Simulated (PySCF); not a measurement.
# CaO (Calcium monoxide): wB97X-V/STO-3G

What is the vertical ionisation energy of CaO (Calcium monoxide) at wB97X-V/STO-3G? 

The results are computed with PySCF 2.14.0.

8 further runs of the same task are left out: 8 set aside as unsound or not needed.

**1. The molecule**

CaO has 2 atoms, charge 0, and is taken as a singlet. SMILES: `[O]=[Ca]`. Geometry: a GFN2-xTB relaxation, a rough one for these elements and not checked as a minimum.

Bond lengths: O1–Ca2 1.846 Å.

**2. A single-point energy at wB97X-V/STO-3G**

The input, run.py:

```python
from pyscf import gto, dft

mol = gto.Mole()
mol.atom = '''
O      0.000000     0.000000     0.000000
Ca     0.000000     0.000000     3.487830
'''
mol.basis = 'sto-3g'
mol.max_memory = 1860
mol.charge = 0
mol.verbose = 3
mol.unit = 'bohr'
mol.build()

calc0 = dft.RKS(mol, xc='wb97x-v')
calc0.nlcgrids.level = 1
calc0.conv_tol = 1e-10
calc0.grids.level = 5
calc0.kernel()
if not calc0.converged:
    calc0 = calc0.newton().run(calc0.mo_coeff, calc0.mo_occ)

energy = calc0.e_tot
print('E(%s) = %.9f' % ('WB97X-V', energy))
```

Started as:

```
$ OMP_NUM_THREADS=1 python run.py
```

What it wrote:

```text
converged SCF energy = -744.591791532374
E(WB97X-V) = -744.591791532
```

It took 6.9 s on 1 thread of AMD EPYC 9R45 (Zen 5), shared host; peak memory 0.17 GiB.

**3. The doublet cation at the same level**

The input, input.py:

```python
from pyscf import gto, dft

mol = gto.M(
    atom='''
O      0.000000     0.000000     0.000000
Ca     0.000000     0.000000     3.487830
''',
    charge=1,
    max_memory=1860,
    verbose=4,
    unit='bohr',
    basis='sto-3g',
    spin=1,
)

mf = dft.UKS(mol)
mf.xc = 'wb97x-v'
mf.nlcgrids.level = 1
mf.conv_tol = 1e-10
mf.grids.level = 5
mf.kernel()
if not mf.converged:
    mf = mf.newton().run(mf.mo_coeff, mf.mo_occ)

etot = mf.e_tot
print('Final energy', etot)
```

Started as:

```
$ OMP_NUM_THREADS=1 python input.py
```

What it wrote:

```text
PySCF version 2.14.0

[INPUT] num. atoms = 2
[INPUT] num. electrons = 27
[INPUT] charge = 1
[INPUT] spin (= nelec alpha-beta = 2S) = 1
[INPUT] symmetry False subgroup None
[INPUT] Mole.unit = bohr
[INPUT] Symbol           X                Y                Z      unit          X                Y                Z       unit  Magmom
[INPUT]  1 O      0.000000000000   0.000000000000   0.000000000000 AA    0.000000000000   0.000000000000   0.000000000000 Bohr   0.0
[INPUT]  2 Ca     0.000000000000   0.000000000000   1.845680151563 AA    0.000000000000   0.000000000000   3.487830000000 Bohr   0.0

nuclear repulsion = 45.8737954544803
number of shells = 10
number of NR pGTOs = 54
number of NR cGTOs = 18
basis = sto-3g
ecp = {}

******** <class 'pyscf.dft.uks.UKS'> ********
method = UKS
initial guess = minao
damping factor = 0
level_shift factor = 0
DIIS = <class 'pyscf.scf.diis.CDIIS'>
diis_start_cycle = 1
diis_space = 8
diis_damp = 0
SCF conv_tol = 1e-10
SCF conv_tol_grad = None
SCF max_cycles = 50
direct_scf = True
direct_scf_tol = 1e-13
number electrons alpha = 14  beta = 13
XC library pyscf.dft.libxc version 7.0.0
    S. Lehtola, C. Steigemann, M. J.T. Oliveira, and M. A.L. Marques.,  SoftwareX 7, 1–5 (2018)
XC functionals = wb97x-v
    N. Mardirossian and M. Head-Gordon.,  Phys. Chem. Chem. Phys. 16, 9904-9924 (2014)
radial grids:
    Treutler-Ahlrichs [JCP 102, 346 (1995); DOI:10.1063/1.469408] (M4) radial grids

becke partition: Becke, JCP 88, 2547 (1988); DOI:10.1063/1.454033
pruning grids: <function nwchem_prune>
grids dens level: 5
symmetrized grids: False
atomic radii adjust function: <function treutler_atomic_radii_adjust>
** Following is NLC and NLC Grids **
NLC functional = wb97x-v
radial grids:
    Treutler-Ahlrichs [JCP 102, 346 (1995); DOI:10.1063/1.469408] (M4) radial grids

becke partition: Becke, JCP 88, 2547 (1988); DOI:10.1063/1.454033
pruning grids: <function nwchem_prune>
grids dens level: 1
symmetrized grids: False
atomic radii adjust function: <function treutler_atomic_radii_adjust>
small_rho_cutoff = 0
Set gradient conv threshold to 1e-05
tot grids = 87720
tot grids = 12512
init E= -744.192719287506
[... the frontier-level lines of each cycle are left out ...]


cycle= 1 E= -744.323424614114  delta_E= -0.131  |g|= 0.272  |ddm|= 2.05



cycle= 2 E= -743.416859181985  delta_E= 0.907  |g|= 1.18  |ddm|= 2.26
cycle= 3 E= -744.441327602742  delta_E= -1.02  |g|= 0.0245  |ddm|= 1.94
cycle= 4 E= -744.442612063861  delta_E= -0.00128  |g|= 0.00993  |ddm|= 0.0789
cycle= 5 E= -744.443045932079  delta_E= -0.000434  |g|= 0.00544  |ddm|= 0.0542
cycle= 6 E= -744.443228715593  delta_E= -0.000183  |g|= 0.00194  |ddm|= 0.0503
cycle= 7 E= -744.443246811194  delta_E= -1.81e-05  |g|= 0.000528  |ddm|= 0.017
cycle= 8 E= -744.443248149477  delta_E= -1.34e-06  |g|= 0.00017  |ddm|= 0.00385
cycle= 9 E= -744.443248317304  delta_E= -1.68e-07  |g|= 6.39e-05  |ddm|= 0.00148
cycle= 10 E= -744.443248331797  delta_E= -1.45e-08  |g|= 6.65e-06  |ddm|= 0.000458
cycle= 11 E= -744.443248332016  delta_E= -2.18e-10  |g|= 1.13e-06  |ddm|= 6.22e-05
cycle= 12 E= -744.443248332019  delta_E= -3.75e-12  |g|= 3.4e-07  |ddm|= 5.7e-06
Extra cycle  E= -744.44324833202  delta_E= -7.96e-13  |g|= 2.18e-07  |ddm|= 1.42e-06
converged SCF energy = -744.44324833202  <S^2> = 0.76336578  2S+1 = 2.0133214
Final energy -744.4432483320201
```

It took 6.6 s on 1 thread of AMD EPYC 9R45 (Zen 5), shared host; peak memory 0.18 GiB.

**4. Results**

Level: wB97X-V/STO-3G.

```
                                          quantity          value
                         singlet CaO: total energy  -744.59179 Eh
                        singlet CaO: dipole moment         2.22 D
                          singlet CaO: HOMO energy       -4.92 eV
                          singlet CaO: LUMO energy        1.76 eV
                        singlet CaO: HOMO–LUMO gap        6.67 eV
                      doublet cation: total energy  -744.44325 Eh
doublet cation: HOMO energy (highest over α and β)      -11.24 eV
 doublet cation: LUMO energy (lowest over α and β)       -5.33 eV
                              doublet cation: ⟨S²⟩          0.763
vertical ionisation energy (to the doublet cation)       4.042 eV
```

**Reading.** Removing an electron at fixed nuclei costs 4.04 eV (390 kJ/mol). The negative HOMO energy of the first species, 4.92 eV, lies 0.87 eV above that difference. In a minimal basis such a difference can be off by several eV, whatever the method.
